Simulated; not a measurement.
**WSe2: N on a Se site**

What does N on a Se site do to the electrons of WSe2 (P-3m1 host)? The defect is relaxed in a supercell and its densities are compared with the perfect crystal's.

Method: DFT PBE, scalar-relativistic, plane waves, PAW.

1 further run of the same task is left out (it didn't finish).

## (1) The structure to begin with

Symmetry: P-3m1, No. 164, trigonal system. The conventional cell has a = 3.318 Å, b = 3.318 Å, c = 24.069 Å, α = 90.00°, β = 90.00°, γ = 120.00°. W (site symmetry 3m) has 6 Se at 2.54 Å in its first shell of neighbours. Se (site symmetry 3m) is surrounded by 3 W at 2.54 Å.

As a file:

```xyz
54
Lattice="9.9536 0.0000 0.0000 -4.9768 8.6200 0.0000 0.0000 0.0000 24.0685" Properties=species:S:1:pos:R:3 pbc="T T T"
W     1.6589    0.9578    3.4066
W     0.0000    3.8311    3.4066
W    -1.6589    6.7045    3.4066
W     4.9768    0.9578    3.4066
W     3.3179    3.8311    3.4066
W     1.6589    6.7045    3.4066
W     8.2946    0.9578    3.4066
W     6.6357    3.8311    3.4066
W     4.9768    6.7045    3.4066
W     0.0000    1.9156   20.6619
W    -1.6589    4.7889   20.6619
W    -3.3179    7.6623   20.6619
W     3.3179    1.9156   20.6619
W     1.6589    4.7889   20.6619
W     0.0000    7.6623   20.6619
W     6.6357    1.9156   20.6619
W     4.9768    4.7889   20.6619
W     3.3179    7.6623   20.6619
Se    0.0000    1.9156    5.0687
Se   -1.6589    4.7889    5.0687
Se   -3.3179    7.6623    5.0687
Se    3.3179    1.9156    5.0687
Se    1.6589    4.7889    5.0687
Se    0.0000    7.6623    5.0687
Se    6.6357    1.9156    5.0687
Se    4.9768    4.7889    5.0687
Se    3.3179    7.6623    5.0687
Se    1.6589    0.9578   22.3250
Se    0.0000    3.8311   22.3250
Se   -1.6589    6.7045   22.3250
Se    4.9768    0.9578   22.3250
Se    3.3179    3.8311   22.3250
Se    1.6589    6.7045   22.3250
Se    8.2946    0.9578   22.3250
Se    6.6357    3.8311   22.3250
Se    4.9768    6.7045   22.3250
Se    0.0000    1.9156    1.7435
Se   -1.6589    4.7889    1.7435
Se   -3.3179    7.6623    1.7435
Se    3.3179    1.9156    1.7435
Se    1.6589    4.7889    1.7435
Se    0.0000    7.6623    1.7435
Se    6.6357    1.9156    1.7435
Se    4.9768    4.7889    1.7435
Se    3.3179    7.6623    1.7435
Se    1.6589    0.9578   18.9998
Se    0.0000    3.8311   18.9998
Se   -1.6589    6.7045   18.9998
Se    4.9768    0.9578   18.9998
Se    3.3179    3.8311   18.9998
Se    1.6589    6.7045   18.9998
Se    8.2946    0.9578   18.9998
Se    6.6357    3.8311   18.9998
Se    4.9768    6.7045   18.9998
```

The runs take a perfect supercell of 54 atoms; the defect goes to fractional position (0.111, 0.222, 0.211).

## (2) The perfect supercell

input.yaml

```yaml
crystal:
  lattice:
    - [9.95356, 0.0, 0.0]
    - [-4.97678, 8.620036, 0.0]
    - [0.0, 0.0, 24.068519]
  atoms:
    - { symbol: W, position: [0.222222, 0.111111, 0.141538] }
    - { symbol: W, position: [0.222222, 0.444444, 0.141538] }
    - { symbol: W, position: [0.222222, 0.777778, 0.141538] }
    - { symbol: W, position: [0.555556, 0.111111, 0.141538] }
    - { symbol: W, position: [0.555556, 0.444444, 0.141538] }
    - { symbol: W, position: [0.555556, 0.777778, 0.141538] }
    - { symbol: W, position: [0.888889, 0.111111, 0.141538] }
    - { symbol: W, position: [0.888889, 0.444444, 0.141538] }
    - { symbol: W, position: [0.888889, 0.777778, 0.141538] }
    - { symbol: W, position: [0.111111, 0.222222, 0.858462] }
    - { symbol: W, position: [0.111111, 0.555556, 0.858462] }
    - { symbol: W, position: [0.111111, 0.888889, 0.858462] }
    - { symbol: W, position: [0.444444, 0.222222, 0.858462] }
    - { symbol: W, position: [0.444444, 0.555556, 0.858462] }
    - { symbol: W, position: [0.444444, 0.888889, 0.858462] }
    - { symbol: W, position: [0.777778, 0.222222, 0.858462] }
    - { symbol: W, position: [0.777778, 0.555556, 0.858462] }
    - { symbol: W, position: [0.777778, 0.888889, 0.858462] }
    - { symbol: Se, position: [0.111111, 0.222222, 0.210594] }
    - { symbol: Se, position: [0.111111, 0.555556, 0.210594] }
    - { symbol: Se, position: [0.111111, 0.888889, 0.210594] }
    - { symbol: Se, position: [0.444444, 0.222222, 0.210594] }
    - { symbol: Se, position: [0.444444, 0.555556, 0.210594] }
    - { symbol: Se, position: [0.444444, 0.888889, 0.210594] }
    - { symbol: Se, position: [0.777778, 0.222222, 0.210594] }
    - { symbol: Se, position: [0.777778, 0.555556, 0.210594] }
    - { symbol: Se, position: [0.777778, 0.888889, 0.210594] }
    - { symbol: Se, position: [0.222222, 0.111111, 0.927562] }
    - { symbol: Se, position: [0.222222, 0.444444, 0.927562] }
    - { symbol: Se, position: [0.222222, 0.777778, 0.927562] }
    - { symbol: Se, position: [0.555556, 0.111111, 0.927562] }
    - { symbol: Se, position: [0.555556, 0.444444, 0.927562] }
    - { symbol: Se, position: [0.555556, 0.777778, 0.927562] }
    - { symbol: Se, position: [0.888889, 0.111111, 0.927562] }
    - { symbol: Se, position: [0.888889, 0.444444, 0.927562] }
    - { symbol: Se, position: [0.888889, 0.777778, 0.927562] }
    - { symbol: Se, position: [0.111111, 0.222222, 0.072438] }
    - { symbol: Se, position: [0.111111, 0.555556, 0.072438] }
    - { symbol: Se, position: [0.111111, 0.888889, 0.072438] }
    - { symbol: Se, position: [0.444444, 0.222222, 0.072438] }
    - { symbol: Se, position: [0.444444, 0.555556, 0.072438] }
    - { symbol: Se, position: [0.444444, 0.888889, 0.072438] }
    - { symbol: Se, position: [0.777778, 0.222222, 0.072438] }
    - { symbol: Se, position: [0.777778, 0.555556, 0.072438] }
    - { symbol: Se, position: [0.777778, 0.888889, 0.072438] }
    - { symbol: Se, position: [0.222222, 0.111111, 0.789406] }
    - { symbol: Se, position: [0.222222, 0.444444, 0.789406] }
    - { symbol: Se, position: [0.222222, 0.777778, 0.789406] }
    - { symbol: Se, position: [0.555556, 0.111111, 0.789406] }
    - { symbol: Se, position: [0.555556, 0.444444, 0.789406] }
    - { symbol: Se, position: [0.555556, 0.777778, 0.789406] }
    - { symbol: Se, position: [0.888889, 0.111111, 0.789406] }
    - { symbol: Se, position: [0.888889, 0.444444, 0.789406] }
    - { symbol: Se, position: [0.888889, 0.777778, 0.789406] }
basis:
  ecutwfc: 420
  fft_grid_basis: typed
kpoints:
  mp_grid: { grid: [3, 3, 1] }
hamiltonian:
  xc: pbe
  pseudopotentials: { kind: paw }
scf:
  occupations: { method: gaussian, width: 0.05 }
output:
  forces: true
  stress: false
  eigenvalues: true
  bader: false
  write_density: true
  volumetric_format: npy
```

Started as:

```console
$ dft run input.yaml --threads 8 --pin off --max-ram 16384MiB --backend cpu --events-out ev --progress --plain --runs-dir out
```

The log of the run, cut to the lines that bear on the results:

```text
Warning: the atoms were moved onto the symmetric positions of the space group found under crystal.symmetry.tolerance 1.0e-5 (fractional; no operation is sought that the atoms, as they stand in a round, miss by more than twice it, and no atom is moved by as much as it), and the run uses [...]
Warning: RAYON_NUM_THREADS=8 ignored (pool sized by the plan → 8); use --threads N
[...]
Pseudopotentials: kind: paw
Pseudopotential: W, paw, valence charge 14, recommended cutoff 420 eV (normal), W.paw
Pseudopotential: Se, paw, valence charge 16, recommended cutoff 420 eV (normal), Se.paw
Functional definition: PBE
[...]
Crystal: 54 atoms, lattice volume = 2065.080 Å³
Basis set: ecut = 420 eV, 40437 PW (Γ), exchange–correlation on 144×144×324 points (8 copies of the dense FFT grid, shifted against one another)
[...]
k-points: 3 of 9
[...]
SCF iter   1: F=—  HF=-383843.645573 eV  |F-HF|=—  |Δ(HF+E_count)|=         —  Δρ=3.46e-3  dr2=4.60e-1  ethr=1.77e-3  ⟨swp⟩=7.3  Hψ=5778  notcnv=0  defer=13
[...]
SCF iter   9: F=-383843.715898 eV  HF=-383843.715898 eV  |F-HF|=2.70e-8  |Δ(HF+E_count)|=   2.45e-7  Δρ=6.67e-7  dr2=1.36e-8  ethr=1.21e-11  ⟨swp⟩=11.7  Hψ=6262  notcnv=0
[...]
SCF converged after 9 iterations
Free energy (F): -383843.715898 eV
[...]
E sigma→0 (E₀):  -383843.715898 eV
Fermi energy:    5.079667 eV
[...]
--- Forces (eV/Å), atoms counted from 1 ---
  atom   1  W      0.00000000     0.00000000     0.00540491
  atom   2  W     -0.00000000     0.00000000     0.00540491
  atom   3  W      0.00000000     0.00000000     0.00540491
  atom   4  W      0.00000000     0.00000000     0.00540491
  atom   5  W      0.00000000     0.00000000     0.00540491
  atom   6  W     -0.00000000     0.00000000     0.00540491
  atom   7  W      0.00000000     0.00000000     0.00540491
  atom   8  W      0.00000000     0.00000000     0.00540491
[...]
--- Band table (eV) ---
[...]
```

Wall time 41 s (8 threads of Arm Neoverse V1, shared host); peak memory 12 GiB.

(Continued in part 2 of 4.)
